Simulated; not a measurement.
**C2H6GeTe: trial inputs and their diagnosis**

Aim: try 5 inputs for C2H6GeTe as typed, read how each ends, and find what has to change.

Method: the settings change from run to run; program: unnamed code, Gaussian basis.

1 further run of the same task is left out (for a known fault of the program). Runs told in other sessions of the task aren't counted.

## 1. The molecule

The geometry comes from an earlier relaxation with PBE0-D4 in a triple-zeta def2 set; it is a stationary point, not always the lowest conformer. Te takes a core potential in def2 sets; no spin-orbit term is included.

SMILES `C=C[Te][GeH3]`, 10 atoms, charge 0, spin multiplicity 1.

Atoms are counted from 1 here; the program's logs count them from 0.

Bond lengths: C1–C2 1.324 Å, C1–H5 1.085 Å, C1–H6 1.086 Å, C2–Te3 2.103 Å, C2–H7 1.086 Å, Te3–Ge4 2.554 Å, Ge4–H8 1.538 Å, Ge4–H9 1.537 Å, Ge4–H10 1.535 Å. Angles: C2–C1–H5 122.5°, C2–C1–H6 120.6°, H5–C1–H6 117.0°, C1–C2–Te3 123.3°, C1–C2–H7 121.3°, Te3–C2–H7 115.3°, C2–Te3–Ge4 93.6°, Te3–Ge4–H8 108.7°, Te3–Ge4–H9 111.3°, Te3–Ge4–H10 107.2°, H8–Ge4–H9 109.4°, H8–Ge4–H10 110.2°, H9–Ge4–H10 110.0°.

## 2. Input 1

Input file in.yaml:

```yaml
crystal:
  periodic: [false, false, false]
  atoms:
    - {symbol: C, position_ang: [-0.933120, -1.784039, -1.387562]}
    - {symbol: C, position_ang: [-0.150405, -1.199826, -0.551635]}
    - {symbol: Te, position_ang: [1.065655, 0.594230, -0.975619]}
    - {symbol: Ge, position_ang: [0.631289, 1.644523, 1.122806]}
    - {symbol: H, position_ang: [-1.405724, -1.299478, -2.317035]}
    - {symbol: H, position_ang: [-1.313096, -2.566250, -1.180798]}
    - {symbol: H, position_ang: [-0.000795, -1.591589, 0.493905]}
    - {symbol: H, position_ang: [0.972395, 0.681458, 2.243496]}
    - {symbol: H, position_ang: [-0.836375, 2.172261, 1.304464]}
    - {symbol: H, position_ang: [1.702518, 2.936825, 1.339780]}
basis:
  gaussian: {orbitals: def2-TZVPP, fitting: {mean_field: cc-pVTZ-jkfit}}
hamiltonian: {xc: {name: HF}, pseudopotentials: {relativity: scalar}}
output: {forces: true}
```

Run with:

```bash
dft run in.yaml --threads 4 --pin off --events-out ev --progress --plain --max-ram 10444MiB
```

What it wrote:

```text
Functional definition: HF
  name "HF"
  cite "Fock, Z. Phys. 61, 126 (1930) doi:10.1007/BF01340294"
  parent pbe
  exchange = exact_x
  correlation = 0
Error: <dir> the basis set cc-pVTZ-JKFIT has no functions for Te
```

It took 0.05 s on 4 threads of Arm Neoverse V2, shared host.

Diagnosis: The program refused the input. The fitting set named has no entry for an element of this molecule. Cure: leave the fitting key out, or name a set that covers all elements and suits the basis. Its coordinates are also moved off the relaxed structure.

## 3. Input 2

Input file in.yaml:

```yaml
crystal:
  periodic: [false, false, false]
  atoms:
    - {symbol: C, position_ang: [-0.936543, -1.676873, -1.378240]}
    - {symbol: C, position_ang: [-0.053290, -1.114440, -0.567341]}
    - {symbol: Te, position_ang: [1.051693, 0.600267, -1.077111]}
    - {symbol: Ge, position_ang: [0.659832, 1.721679, 1.183361]}
    - {symbol: H, position_ang: [-1.201734, -1.247029, -2.337994]}
    - {symbol: H, position_ang: [-1.429475, -2.604266, -1.101058]}
    - {symbol: H, position_ang: [0.195557, -1.558899, 0.391308]}
    - {symbol: H, position_ang: [0.961629, 0.705868, 2.297589]}
    - {symbol: H, position_ang: [-0.790479, 2.211302, 1.318675]}
    - {symbol: H, position_ang: [1.626010, 2.911190, 1.273909]}
basis:
  gaussian: {orbitals: def2-TZVPD, fitting: {mean_field: cc-pVTZ-jkfit}}
hamiltonian: {xc: {name: HF}}
output: {forces: true}
```

Same command.

What it wrote:

```text
Functional definition: HF
  name "HF"
  cite "Fock, Z. Phys. 61, 126 (1930) doi:10.1007/BF01340294"
  parent pbe
  exchange = exact_x
  correlation = 0
Error: <dir> the basis set cc-pVTZ-JKFIT has no functions for Te
```

Wall time 0.05 s (4 threads of Arm Neoverse V2, shared host).

**Diagnosis.** Refused before any calculation. The fitting set named has no entry for an element of this molecule. Cure: leave the fitting key out, or name a set that covers all elements and suits the basis.

## 4. Input 3

Input file in.yaml:

```yaml
crystal:
  periodic: [true, true, true]
  atoms:
    - {symbol: C, position_ang: [-0.877124, -1.696018, -1.434657]}
    - {symbol: C, position_ang: [-0.048389, -1.115878, -0.527210]}
    - {symbol: Te, position_ang: [1.053538, 0.621849, -1.054262]}
    - {symbol: Ge, position_ang: [0.618550, 1.684342, 1.168549]}
    - {symbol: H, position_ang: [-1.155455, -1.203416, -2.336901]}
    - {symbol: H, position_ang: [-1.415691, -2.584698, -1.105075]}
    - {symbol: H, position_ang: [0.245229, -1.572482, 0.407132]}
    - {symbol: H, position_ang: [0.937325, 0.662494, 2.318504]}
    - {symbol: H, position_ang: [-0.737440, 2.274148, 1.360274]}
    - {symbol: H, position_ang: [1.582679, 2.877531, 1.275517]}
basis:
  gaussian: {orbitals: def2-TZVPD}
hamiltonian: {xc: {name: B97}}
scf: {lower_state_search: off}
output: {forces: true}
```

Launched as before.

What it wrote:

```text
Error: YAML parse error: error: line 2 column 3: crystal: missing field `lattice` (a structure is typed as `lattice` and `atoms`, a molecule's as `atoms` in Å alone, or read from a run's directory, `checkpoint`)
 --> <input>:2:3
  |
1 | crystal:
2 |   periodic: [true, true, true]
  |   ^ crystal: missing field `lattice` (a structure is typed as `lattice` and `atoms`, a molecule's as `atoms` in Å alone, or read from a run's directory, `checkpoint`)
3 |   atoms:
4 |     - {symbol: C, position_ang: [-0.877124, -1.696018, -1.434657]}
  |
```

Run time: 0.05 s. Hardware: 4 threads of Arm Neoverse V2, shared host.

Diagnosis: Refused before any calculation. The molecule is marked periodic without a cell. Its coordinates are also moved off the relaxed structure (shortest distance 1.06 Å, against 1.08 Å), and have to be restored too. Cure: set periodic to false, or give a lattice.

## 5. Input 4

Input file in.yaml:

```yaml
crystal:
  periodic: [false, false, false]
  atoms:
    - {symbol: C, position_ang: [-2.060394, -3.689121, -3.032129]}
    - {symbol: C, position_ang: [-0.117238, -2.451768, -1.248149]}
    - {symbol: Te, position_ang: [2.313724, 1.320587, -2.369643]}
    - {symbol: Ge, position_ang: [1.451630, 3.787694, 2.603395]}
    - {symbol: H, position_ang: [-2.643814, -2.743465, -5.143587]}
    - {symbol: H, position_ang: [-3.144846, -5.729385, -2.422327]}
    - {symbol: H, position_ang: [0.430226, -3.429577, 0.860878]}
    - {symbol: H, position_ang: [2.115583, 1.552911, 5.054696]}
    - {symbol: H, position_ang: [-1.739053, 4.864865, 2.901085]}
    - {symbol: H, position_ang: [3.577222, 6.404618, 2.802601]}
basis:
  gaussian: {orbitals: def2-SVPD}
hamiltonian: {xc: {name: PBE}}
```

Launched as before.

What it wrote, shortened:

```text
Functional definition: PBE
  name "PBE"
  cite "Perdew, Burke & Ernzerhof, Phys. Rev. Lett. 77, 3865 (1996) doi:10.1103/PhysRevLett.77.3865"
  parent pbe
[...]
1511 factors; their error is unknown
[...]
mean field -65926.80057657 eV, -2422.7652343986 hartree, gradient 1.8e-6 eV, S^2 0.000000; 10 other end points of the search recorded, 0 dependent functions left out
reference -65926.80068276 eV, -2422.7652383011 hartree; 37, 37 occupied and 124, 124 virtual orbitals, 1511 factors
Total energy: -65926.80068276 eV, -2422.7652383011 hartree
```

Wall time 16 s (4 threads of Arm Neoverse V2, shared host).

**Diagnosis.** It ended without an error, which proves nothing about the input. The geometry is stretched to more than twice its size. The shortest distance is 2.39 Å (C1–H5), against 1.08 Å in the relaxed molecule. Its energy is no property of the relaxed molecule. Fix: use the relaxed coordinates.

## 6. Input 5

Input file in.yaml:

```yaml
crystal:
  periodic: [false, false, false]
  atoms:
    - {symbol: C, position_ang: [-0.936543, -1.676873, -1.378240]}
    - {symbol: C, position_ang: [-0.053290, -1.114440, -0.567341]}
    - {symbol: Te, position_ang: [1.051693, 0.600267, -1.077111]}
    - {symbol: Ge, position_ang: [0.659832, 1.721679, 1.183361]}
    - {symbol: H, position_ang: [-1.201734, -1.247029, -2.337994]}
    - {symbol: H, position_ang: [-1.429475, -2.604266, -1.101058]}
    - {symbol: H, position_ang: [0.195557, -1.558899, 0.391308]}
    - {symbol: H, position_ang: [0.961629, 0.705868, 2.297589]}
    - {symbol: H, position_ang: [-0.790479, 2.211302, 1.318675]}
    - {symbol: H, position_ang: [1.626010, 2.911190, 1.273909]}
basis:
  gaussian: {orbitals: x2c-TZVPPall}
magnetization: {spin_polarized: true, initial_magnetization: 1}
hamiltonian: {xc: {name: PBEsol}}
```

Launched as before.

What it wrote:

```text
Error: a molecule whose nuclei and cores have a total charge of 102 cannot have a net charge of 0 together with 1 unpaired electrons
```

Run time: 0.05 s. Hardware: 4 threads of Arm Neoverse V2, shared host.

Diagnosis: The program refused the input. The number of unpaired electrons doesn't fit the electron count. To mend it, make charge and initial_magnetization agree: an even electron count takes an even number of unpaired electrons.

## 7. How the tries ended

```tsv
input	level	ended	cause	time
1	HF/def2-TZVPP	refused	the fitting set named has no entry for an element of this molecule	0.05 s
2	HF/def2-TZVPD	refused	the fitting set named has no entry for an element of this molecule	0.05 s
3	B97/def2-TZVPD	refused	the molecule is marked periodic without a cell	0.05 s
4	PBE/def2-SVPD	converged	the geometry is stretched to more than twice its size	16 s
5	PBEsol/x2c-TZVPPall	refused	the number of unpaired electrons doesn't fit the electron count	0.05 s
```

**Reading.** 4 refused, 1 converged. A refusal costs next to no computing time. The dangerous case is the input that converges on a wrong geometry, charge, spin, basis or grid: often only a look at the input shows it.
